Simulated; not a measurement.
# An interface of GaAs on Si, part 2 of 2

This session takes Si and sets out to strain GaAs to the base's plane, then build the interface, and read its line-up and energy.

DFT r2SCAN, scalar-relativistic, plane waves, PAW. The steps go on from the part before.

**6. Relaxing the stack**

input.yaml reads:

```yaml
crystal:
  lattice:
    - [3.8496382923, 0.0, 0.0]
    - [0.0, 5.4442106831, 0.0]
    - [19.247330013, 27.2225940712, 19.8867342929]
  atoms:
    - { symbol: Si, position: [0.3742936836, 0.8742809424, 0.0251423885] }
    - { symbol: Si, position: [0.8742936836, 1.1242809424, 0.0251423885] }
    - { symbol: Si, position: [0.3903698344, 0.890308044, 0.1219314901] }
    - { symbol: Si, position: [0.8903698344, 1.140308044, 0.1219314901] }
    - { symbol: Si, position: [0.4064459853, 0.9063351456, 0.2187205917] }
    - { symbol: Si, position: [0.9064459853, 1.1563351456, 0.2187205917] }
    - { symbol: Si, position: [0.4225221361, 0.9223622473, 0.3155096933] }
    - { symbol: Si, position: [0.9225221361, 1.1723622473, 0.3155096933] }
    - { symbol: Si, position: [0.4385982869, 0.9383893489, 0.412298795] }
    - { symbol: Si, position: [0.9385982869, 1.1883893489, 0.412298795] }
    - { symbol: As, position: [0.4386473586, 0.9332527361, 0.5122930324] }
    - { symbol: Ga, position: [0.9385492152, 1.1935259617, 0.5123045575] }
    - { symbol: As, position: [0.4225712078, 0.9172256345, 0.6155039308] }
    - { symbol: Ga, position: [0.9224730644, 1.1774988601, 0.6155154559] }
    - { symbol: As, position: [0.406495057, 0.9011985328, 0.7187148292] }
    - { symbol: Ga, position: [0.9063969136, 1.1614717584, 0.7187263542] }
    - { symbol: As, position: [0.3904189061, 0.8851714312, 0.8219257276] }
    - { symbol: Ga, position: [0.8903207627, 1.1454446568, 0.8219372526] }
    - { symbol: As, position: [0.3743427553, 0.8691443296, 0.925136626] }
    - { symbol: Ga, position: [0.8742446119, 1.1294175552, 0.925148151] }
basis:
  ecutwfc: 500
kpoints:
  mp_grid: { grid: [7, 5, 1] }
hamiltonian:
  xc: r2scan
scf:
  occupations: { method: gaussian, width: 0.02 }
output:
  forces: true
  stress: true
  eigenvalues: true
  populations: true
  write_density: true
  write_potential: true
  elf: true
  volumetric_format: npy
relax:
  adjacent_minimum: "off"
  f_tol: 0.02
  max_steps: 70
  cell: { fix: [a, b, gamma], stress_tol: 0.15 }
```

Launch:

```bash
$ dft run input.yaml --threads 2 --pin off --max-ram 5120MiB --backend cpu --events-out ev --progress --plain --runs-dir out
```

What it wrote:

```text
Warning: RAYON_NUM_THREADS=2 ignored (pool sized by the plan → 2); use --threads N
Engine: dft, aarch64-unknown-linux-gnu
Pseudopotentials: kind: paw
Pseudopotential: Si, paw, valence charge 4, recommended cutoff 500 eV (meta_gga), Si.paw
Pseudopotential: As, paw, valence charge 15, recommended cutoff 500 eV (meta_gga), As.paw
Pseudopotential: Ga, paw, valence charge 13, recommended cutoff 500 eV (meta_gga), Ga.paw
Functional definition: r2SCAN
  parameter k0 = 0.174
  parameter k1 = 0.065
  parameter a1 = 4.9479
  exchange = r2scan_x(k0 = k0, k1 = k1, a1 = a1)
  correlation = r2scan_c
Crystal: 20 atoms, lattice volume = 416.791 Å³
Basis set: ecut = 500 eV, 10449 PW (Γ), exchange–correlation on 120×160×1152 points (64 copies of the dense FFT grid, shifted against one another)
Bands: 110, of which v1, the nominal top of the filled ones, is band 90 counted from 1 (89 counted from 0)
Symmetry: 1 space group operations
Space group: P1 (ITA 1), of the structure as read, at distance tolerance 7.5e-5 Å
k-points: 18 of 35 (time reversal used)
Non-local potential: Si, projectors of the file, l = 0: 2, l = 1: 2, l = 2: 2
Non-local potential: As, projectors of the file, l = 0: 2, l = 1: 2, l = 2: 3, l = 3: 1
Non-local potential: Ga, projectors of the file, l = 0: 2, l = 1: 2, l = 2: 3, l = 3: 1
PAW form: soft (Blöchl's): semilocal exchange-correlation on the pseudo side does not see the compensation charge
PAW frozen core: Si, regenerated for the run's functional (the file was generated under x = pbe(κ = 0.804, μ = 0.2195149727645171), c = pbe(β = 0.06672455060314922))
PAW frozen core: As, regenerated for the run's functional (the file was generated under x = pbe(κ = 0.804, μ = 0.2195149727645171), c = pbe(β = 0.06672455060314922))
PAW frozen core: Ga, regenerated for the run's functional (the file was generated under x = pbe(κ = 0.804, μ = 0.2195149727645171), c = pbe(β = 0.06672455060314922))
PAW one-centre angular grid: Si, 302 points (default); XC on 160 Gauss nodes
PAW one-centre angular grid: As, 590 points (default); XC on 160 Gauss nodes
PAW one-centre angular grid: Ga, 590 points (default); XC on 160 Gauss nodes
Initial density: superposition of atomic densities (neutral atoms: chi_scale 0, normalization atom), corrected by the library's trained network
Initial wavefunctions: pseudopotential atomic-orbital guess
Functional: x = r2scan, c = r2scan; τ floored in thin density (d = 2e-4 eV/Å³)
SCF iter   1: F=—  HF=-49668.529211 eV  |F-HF|=—  |Δ(HF+E_count)|=         —  Δρ=6.20e-3  dr2=1.73e-1  dr2_τ=8.66e-2  ethr=1.77e-3  ⟨swp⟩=6.4  Hψ=7806  notcnv=0  defer=30
preconditioner: auto → Resta (q_TF=auto, 2.372 Å⁻¹)  ε∞=3.7  [insulator: Δε(μ)=0.777 eV  Ē_g=12.687 eV  σ=0.020 eV  W_gap=1.00  n_scr=104 (ndim 8)  ℏωp=20.7 eV  f_vac=0.004  D(μ)=0.00/eV (n_scr^D=0)  ε∞_Penn≈3.7]
SCF iter   2: F=—  HF=-49668.654285 eV  |F-HF|=—  |Δ(HF+E_count)|=   1.25e-1  Δρ=2.17e-3  dr2=3.39e-2  dr2_τ=3.05e-4  ethr=9.60e-5  ⟨swp⟩=2.9  Hψ=4138  notcnv=0  defer=236
SCF iter   3: F=—  HF=-49668.649573 eV  |F-HF|=—  |Δ(HF+E_count)|=   4.71e-3  Δρ=1.67e-3  dr2=7.20e-3  dr2_τ=3.33e-5  ethr=1.88e-5  ⟨swp⟩=2.4  Hψ=3049  notcnv=0  defer=236
SCF iter   4: F=—  HF=-49668.649700 eV  |F-HF|=—  |Δ(HF+E_count)|=   1.27e-4  Δρ=4.10e-4  dr2=1.51e-3  dr2_τ=9.17e-6  ethr=4.00e-6  ⟨swp⟩=2.8  Hψ=3291  notcnv=0  defer=236
SCF iter   5: F=—  HF=-49668.649387 eV  |F-HF|=—  |Δ(HF+E_count)|=   3.13e-4  Δρ=9.82e-5  dr2=4.24e-5  dr2_τ=7.72e-7  ethr=8.40e-7  ⟨swp⟩=2.0  Hψ=3364  notcnv=0  defer=236
SCF iter   6: F=—  HF=-49668.649362 eV  |F-HF|=—  |Δ(HF+E_count)|=   2.56e-5  Δρ=3.95e-5  dr2=8.61e-6  dr2_τ=7.85e-8  ethr=2.35e-8  ⟨swp⟩=2.0  Hψ=3600  notcnv=0  defer=236
SCF iter   7: F=—  HF=-49668.649365 eV  |F-HF|=—  |Δ(HF+E_count)|=   3.42e-6  Δρ=1.52e-5  dr2=1.64e-6  dr2_τ=1.83e-8  ethr=4.78e-9  ⟨swp⟩=2.0  Hψ=3364  notcnv=0  defer=236
SCF iter   8: F=—  HF=-49668.649365 eV  |F-HF|=—  |Δ(HF+E_count)|=   2.65e-7  Δρ=5.12e-6  dr2=1.83e-7  dr2_τ=1.10e-9  ethr=9.11e-10  ⟨swp⟩=2.0  Hψ=2884  notcnv=0  defer=236
SCF iter   9: F=-49668.649365 eV  HF=-49668.649365 eV  |F-HF|=2.57e-8  |Δ(HF+E_count)|=   7.34e-8  Δρ=1.86e-6  dr2=1.71e-8  dr2_τ=1.92e-10  ethr=5.56e-11  ⟨swp⟩=16.3  Hψ=14545  notcnv=0
SCF 1 converged in 9 iterations: F = -49668.649365 eV  dr2 = 1.71e-8
relax step   1: F+E_penalty+E_count = -49668.64936546 eV  Δ(F+E_penalty+E_count) = +0.000e0 eV  max|allowed force component| = 3.859e-1 eV/Å  Δτ_max = 0.0000 Å  P = +2.406 GPa  Ω = 416.791 Å³  fix = [a, b, gamma]  reactions: a +4.369, b +3.173 GPa; gamma -0.003 GPa/rad  (9 SCF iters, dr2 threshold 1.00e-7 eV, accepted)
[... 14 lines left out ...]
relax step   2: F+E_penalty+E_count = -49668.73004183 eV  Δ(F+E_penalty+E_count) = -8.068e-2 eV  max|allowed force component| = 1.825e-1 eV/Å  Δτ_max = 0.1448 Å  P = +2.434 GPa  Ω = 416.429 Å³  energy of the carried Pulay correction = +5.732e-5 eV  fix = [a, b, gamma]  reactions: a +4.033, b +3.163 GPa; gamma -0.001 GPa/rad  (8 SCF iters, dr2 threshold 2.00e-6 eV, accepted)
[... 11 lines left out ...]
relax step   3: F+E_penalty+E_count = -49668.74459462 eV  Δ(F+E_penalty+E_count) = -1.455e-2 eV  max|allowed force component| = 3.554e-2 eV/Å  Δτ_max = 0.0383 Å  P = +2.414 GPa  Ω = 416.667 Å³  energy of the carried Pulay correction = +1.964e-5 eV  fix = [a, b, gamma]  reactions: a +4.090, b +3.154 GPa; gamma +0.000 GPa/rad  (7 SCF iters, dr2 threshold 2.00e-6 eV, accepted)
[... 11 lines left out ...]
relax step   4: F+E_penalty+E_count = -49668.74491464 eV  Δ(F+E_penalty+E_count) = -3.200e-4 eV  max|allowed force component| = 1.973e-2 eV/Å  Δτ_max = 0.0111 Å  P = +2.429 GPa  Ω = 416.585 Å³  energy of the carried Pulay correction = +3.251e-5 eV  fix = [a, b, gamma]  reactions: a +4.111, b +3.172 GPa; gamma -0.000 GPa/rad  (7 SCF iters, dr2 threshold 7.90e-8 eV, accepted)
[... 8 lines left out ...]
relax step   5: F+E_penalty+E_count = -49668.74488314 eV  Δ(F+E_penalty+E_count) = +3.149e-5 eV  max|allowed force component| = 1.973e-2 eV/Å  Δτ_max = 0.0000 Å  P = +2.429 GPa  Ω = 416.585 Å³  fix = [a, b, gamma]  reactions: a +4.110, b +3.172 GPa; gamma +0.000 GPa/rad  stress off target by 5.45e-3 GPa on what of the cell is left free  SCF on the basis re-selected at this cell (its energy is not comparable with the rows above)  (3 SCF iters)
basis re-selected at this cell: Δ(F+E_penalty+E_count) = +3.149e-5 eV, ΔP = -0.000 GPa vs the last step (what re-selecting the basis moved, of the pressure what is left beyond the Pulay correction that the steps carried, after the strain that the cell walked since its last selection, with what the two solves' SCF thresholds leave and, on support functions, any second-order correction that the steps lacked; it is no measure of the basis error at this ecutwfc). This SCF's stress stands 5.45e-3 GPa from its target on what of the cell is left free (relax.cell.stress_tol is 1.50e-1 GPa) and its largest allowed force component is 1.97e-2 eV/Å (relax.f_tol is 2.00e-2 eV/Å): within both
SCF converged after 3 iterations
Free energy (F): -49668.744883 eV
Harris-Foulkes:  -49668.744883 eV  (|F-HF|=1.31e-10)
Internal energy: -49668.744883 eV  (E = F + TS)
E sigma→0 (E₀):  -49668.744883 eV
Fermi energy:    7.946468 eV
--- Per-component energies (eV) ---
  E_band       = -1657.903780
  E_kinetic    = 1504.575213
  E_local      = -52050.959740  (includes V_loc(G=0)·N_el)
  E_nonlocal   = -966.400871
  E_hartree    = 26033.759850
  E_xc         = -1202.558748
  E_vxc        = -1223.282817  (∫ρ·V_xc dr)
  E_paw        = -24451.589107  (= ΣΔE_a)
  E_vpaw       = -1046.661753  (= ΣTr[D̂ρ^β])
  E_aug_tail   = -0.000194  (compensation charges beyond the density's cutoff)
  E_vtau       = 57.302529  (kinetic-family band-sum trace: ∫τ·v_τ [+ j·A + Jᵃ·Aᵃ] dr)
  E_ewald      = 1475.745431
  E_core_change = -11.316718  (= ΣΔE_core)
  E_smearing   = -0.000000  (= −TS)
  E_closure    = 0.000000  (closes the sum)
  Σ components = -49668.744883   (vs F -49668.744883, Δ=0.00e0)
--- Forces (eV/Å), atoms counted from 1 ---
  atom   1  Si    -0.00001037    -0.01909595     0.01160138
  atom   2  Si     0.00000228    -0.00436980    -0.01127210
  atom   3  Si    -0.00000978     0.01414693    -0.00170519
  atom   4  Si     0.00001490     0.01911994    -0.01708936
  atom   5  Si     0.00000521     0.00560262     0.00001704
  atom   6  Si    -0.00000061    -0.01972926    -0.00010250
  atom   7  Si     0.00000879     0.01422440     0.00175389
  atom   8  Si    -0.00000825     0.01915285     0.01695143
  atom   9  Si     0.00002610    -0.01925459    -0.01119810
  atom  10  Si    -0.00002540    -0.00451749     0.01134494
  atom  11  As     0.00001686    -0.00072011    -0.00910918
  atom  12  Ga     0.00000438     0.00658785    -0.00743180
  atom  13  As    -0.00002080     0.00144921    -0.00011048
  atom  14  Ga     0.00001898    -0.00232888     0.01019561
  atom  15  As    -0.00000238    -0.00959303     0.00001106
  atom  16  Ga     0.00000334    -0.00534634     0.00001855
  atom  17  As     0.00002098     0.00141083     0.00001239
  atom  18  Ga    -0.00002258    -0.00230176    -0.01022483
  atom  19  As    -0.00002770    -0.00073741     0.00912680
  atom  20  Ga     0.00000611     0.00631106     0.00721116
  max |Σ_I F_I| component: 1.10e-5 eV/Å
--- Stress (GPa, compression-positive) ---
        4.110397      -0.000001       0.000330
       -0.000001       3.172233       0.000420
        0.000330       0.000420       0.005385
  P = ⅓ Tr σ = 2.4293 GPa (24.293 kbar)
--- Band table (eV; the first three rows and the last of 18) ---
  k-point 0: bands = ["-28.6180", "-28.6180", "-28.6042", "-28.6042", "-28.5892", "-28.5892", "-28.5696", "-28.5696", "-28.5651", "-28.5651", "-28.4342", "-28.4324", "-28.4210", "-28.4148", "-28.4096", "-28.4057", "-28.4051", "-28.4006", "-28.4003", "-28.3970", "-28.3970", "-28.3867", "-28.3866", "-28.3838", "-28.3838", "-8.0326", "-7.9942", "-7.9638", "-7.9307", "-7.9072", "-7.9000", "-7.8765", "-7.8528", "-7.8496", "-7.8431", "-7.8363", "-7.8161", "-7.8148", "-7.7881", "-7.7666", "-7.7658", "-7.7657", "-7.7106", "-7.7106", "-7.7010", "-7.6992", "-7.6427", "-7.6427", "-7.6311", "-7.6310", "-6.0226", "-5.6428", "-5.1450", "-4.5587", "-4.3093", "-3.4883", "-3.3938", "-2.5486", "-1.5340", "-0.9304", "-0.5492", "-0.0008", "0.3882", "0.8422", "0.9248", "2.4586", "2.5680", "3.0338", "3.0670", "3.2046", "3.2189", "4.1789", "4.3277", "4.4198", "4.4479", "4.7605", "4.9159", "5.0482", "5.0868", "5.5579", "5.6412", "6.2176", "6.2739", "6.5356", "6.6209", "7.2305", "7.3523", "7.3581", "7.5019", "7.5877", "8.3264", "8.4574", "8.9311", "9.3996", "9.6209", "10.0424", "10.2471", "10.3269", "10.3412", "10.4980", "10.6800", "10.7044", "10.7300", "10.9280", "10.9598", "10.9893", "11.0538", "11.3880", "11.6692", "11.7848"]
[... 3 lines left out ...]
--- Relaxed structure (4 steps of the walk, 4 accepted, 1 SCFs on fresh bases) ---
  F+E_penalty+E_count = -49668.74488314 eV   max|allowed force component| = 1.973e-2 eV/Å   (the final SCF, on the basis selected at the relaxed cell)
  cell:  # Å, volume = 416.5855 Å³
    - [3.849638291488109, 1.6447875048388216e-9, 7.906308059511049e-5]
    - [2.326080796521514e-9, 5.444210678387655, -0.00022651710117775007]
    - [19.247738450236287, 27.22176662913768, 19.876190020306762]
  atoms:
    - { symbol: Si, position: [0.3722383180541676, 0.8836942265706511, 0.02556067208091926] }
    - { symbol: Si, position: [0.8664999346857579, 1.1228644400756362, 0.026706212544900052] }
    - { symbol: Si, position: [0.39123767702891543, 0.9072578028200156, 0.12175893520059743] }
    - { symbol: Si, position: [0.8881698158895605, 1.152741524235142, 0.12237259410024982] }
    - { symbol: Si, position: [0.4064452450517635, 0.9207620903140925, 0.2187206200720278] }
    - { symbol: Si, position: [0.9064447593929539, 1.1704007128101033, 0.21872072984838095] }
    - { symbol: Si, position: [0.42165477901002424, 0.9376431827944804, 0.3156819944373589] }
    - { symbol: Si, position: [0.924722879035281, 1.1892627037997092, 0.3150682664290476] }
    - { symbol: Si, position: [0.44065960243653546, 0.9521031958795998, 0.41187934501536955] }
    - { symbol: Si, position: [0.9463974668698918, 1.202728446898878, 0.41073399233416247] }
    - { symbol: As, position: [0.4378720531572795, 0.9238472032076088, 0.5124386062062408] }
    - { symbol: Ga, position: [0.954228548239465, 1.2084836022092276, 0.5091676816728541] }
    - { symbol: As, position: [0.42252176856863466, 0.8984822865167725, 0.6155100045881694] }
    - { symbol: Ga, position: [0.9235658525507278, 1.1603683221382006, 0.6153004603059069] }
    - { symbol: As, position: [0.4064447304160499, 0.8844365947413655, 0.7187208772369493] }
    - { symbol: Ga, position: [0.9064443894282075, 1.145100708118603, 0.7187209288046242] }
    - { symbol: As, position: [0.39036583869526975, 0.8663737238931013, 0.8219321993046108] }
    - { symbol: Ga, position: [0.8893248804743994, 1.1261666622988828, 0.8221411368171061] }
    - { symbol: As, position: [0.3750185926377627, 0.8610283795745755, 0.9250029063377055] }
    - { symbol: Ga, position: [0.8586625735773508, 1.112957103903355, 0.9282736710628205] }
--- Löwdin populations: 20 sites ---
  site symbol       q [e]
     0     Si      3.9957
     1     Si      3.8497
     2     Si      3.9665
     3     Si      3.9562
     4     Si      3.9626
     5     Si      3.9566
     6     Si      3.9665
     7     Si      3.9562
     8     Si      3.9957
     9     Si      3.8497
    10     As     15.0255
    11     Ga     12.9984
    12     As     15.0419
    13     Ga     12.9106
    14     As     15.0425
    15     Ga     12.9192
    16     As     15.0419
    17     Ga     12.9106
    18     As     15.0255
    19     Ga     12.9984
  spilling = 0.003499 (of n_electrons = 180.000000)
```

Run time: 15 min. Hardware: 2 threads of Arm Neoverse V1, shared host; peak memory 2.4 GiB.

The steps of the relaxation:

```
step  E - E(step 1) (eV/cell)  largest force component (eV/Å)  pressure (GPa)  volume (Å³)
   1                   0.0000                          0.3859            2.41       416.79
   2                  -0.0807                          0.1825            2.43       416.43
   3                  -0.0952                          0.0355            2.41       416.67
   4                  -0.0956                          0.0197            2.43       416.59
   5                  -0.0955                          0.0197            2.43       416.59
```

Step 1 is the start. Step 5 repeats the geometry before it on a plane-wave basis chosen anew for that cell, so its energy need not be comparable with the rows above.

|  | before | after | change |
| --- | --- | --- | --- |
| a (Å) | 3.850 | 3.850 | 0.0 % |
| b (Å) | 5.444 | 5.444 | 0.0 % |
| c (Å) | 38.820 | 38.814 | 0.0 % |
| volume (Å³/atom) | 20.84 | 20.83 | 0.0 % |
| shortest distance (Å) | 2.357 | 2.342 | -0.7 % |
| space group (0.01 Å) | Pmm2 | Pmm2 | same |

Plane-averaged electrostatic potential energy of an electron across the stack, counted from the valence-band top:

(z (Å), V (eV)): (0.00, -4.40), (0.28, -7.95), (0.83, -7.25), (1.10, -3.53), (1.66, -1.47), (1.93, -4.85), (2.48, -9.10), (2.76, -6.97), (3.31, -0.80), (3.59, -1.51), (3.86, -4.99), (4.42, -9.07), (4.69, -6.84), (5.25, -0.77), (5.52, -1.60), (6.07, -8.38), (6.35, -9.04), (6.90, -2.92), (7.18, -0.83), (7.73, -5.49), (8.01, -8.55), (8.28, -8.92), (8.83, -2.45), (9.11, -0.40), (9.66, -3.08), (9.94, -3.39), (10.49, -3.12), (10.77, -2.25), (11.32, -0.16), (11.59, -2.15), (11.87, -3.21), (12.42, -3.27), (12.70, -2.99), (13.25, 0.07), (13.53, -1.27), (14.08, -3.26), (14.36, -3.23), (14.91, -2.26), (15.18, -0.30), (15.74, -2.38), (16.01, -3.24), (16.29, -3.24), (16.84, -2.87), (17.12, -1.10), (17.67, -1.30), (17.94, -2.86), (18.50, -3.30), (18.77, -3.37), (19.32, -0.60), (19.60, -1.03)

Per atom:

| atom | Löwdin electrons |
| --- | --- |
| Si1 | 4.00 |
| Si2 | 3.85 |
| Si3 | 3.97 |
| Si4 | 3.96 |
| Si5 | 3.96 |
| Si6 | 3.96 |
| Si7 | 3.97 |
| Si8 | 3.96 |
| Si9 | 4.00 |
| Si10 | 3.85 |
| As11 | 15.03 |
| Ga12 | 13.00 |
| As13 | 15.04 |
| Ga14 | 12.91 |
| As15 | 15.04 |
| Ga16 | 12.92 |
| As17 | 15.04 |
| Ga18 | 12.91 |
| As19 | 15.03 |
| Ga20 | 13.00 |

The Löwdin counts miss 0.63 of the 180 electrons, which the atomic orbitals do not span, so they are no charges.

Density in a lattice plane of the grid's cell (edges 5.44 and 38.81 Å, at 0.406 of the third edge), which holds Si and As.

Ten even steps from ' ' (0.02 e/Å³) to '@' (8.56 e/Å³):
```
            
--          
            
==          
            
++          
            
##          
            
@@          
            
            
            
            
            
            
            
            
            
            
```
Columns run along the first of these edges and rows up along the second, over one cell in 6 and 20 even steps from the bottom left corner. Atoms in the plane (fractional): Si at (0.88, 0.03), Si at (0.91, 0.12), Si at (0.92, 0.22), Si at (0.94, 0.32), Si at (0.95, 0.41), As at (0.92, 0.51), As at (0.90, 0.62), As at (0.88, 0.72), As at (0.87, 0.82), As at (0.86, 0.93).

ELF in the same plane.

Ten even steps from '0' (0.02) to '9' (0.83):
```
410578
671028
410678
571028
310578
481028
311587
481027
211587
381017
511598
293018
612698
393018
711698
392019
711598
482019
810589
681029
```
Columns run along the first of these edges and rows up along the second, over one cell in 6 and 20 even steps from the bottom left corner. Atoms in the plane (fractional): Si at (0.88, 0.03), Si at (0.91, 0.12), Si at (0.92, 0.22), Si at (0.94, 0.32), Si at (0.95, 0.41), As at (0.92, 0.51), As at (0.90, 0.62), As at (0.88, 0.72), As at (0.87, 0.82), As at (0.86, 0.93).

Both are smooth fields of the valence electrons: close to the nuclei they are not physical.

Maxima of ELF outside the ion cores: 0.96 on the Si–Si line, 1.2 Å from Si; 0.94 on the Si–Ga line, 1.0 Å from Si; 0.90 on the Si–As line, 1.0 Å from Si.

The plane's vectors are held, so a pressure remains.

**7. Line-up and energies**

Each bulk's band edges, known against its own mean potential, are placed by the mean potential in the middle of its layer.

| quantity | value |
| --- | --- |
| distance across the interface (one of the two) | 1.93 Å |
| slope of the mean potential in base and film | 0.000, 0.000 eV/Å |
| bulk gaps, base and strained film | 0.77 eV, 0.83 eV |
| valence band offset, film less base | +0.30 eV |
| conduction band offset, film less base | +0.36 eV |
| type of alignment | II (staggered) |
| excess energy, both interfaces | 0.25 J/m² |
| gap of the stack on the mesh | 0.72 eV |

**8. Outcome**

This closing draws on all 2 parts.

| quantity | value |
| --- | --- |
| strain of the film in the plane (xx, yy) | -3.9 %, -3.9 % |
| strain energy of the film | 37 meV/atom |
| valence band offset, film less base | +0.30 eV |
| conduction band offset, film less base | +0.36 eV |
| type of alignment | II (staggered) |
| excess energy, both interfaces | 0.25 J/m² |
| gap of the stack on the mesh | 0.72 eV |

What this shows: The film's valence top lies 0.30 eV above the base's and its conduction bottom 0.36 eV above: type II (staggered). The conduction offset inherits the error of both semilocal gaps. Against the base's bulk and the strained film's bulk the cell costs 0.25 J/m² for its two interfaces.
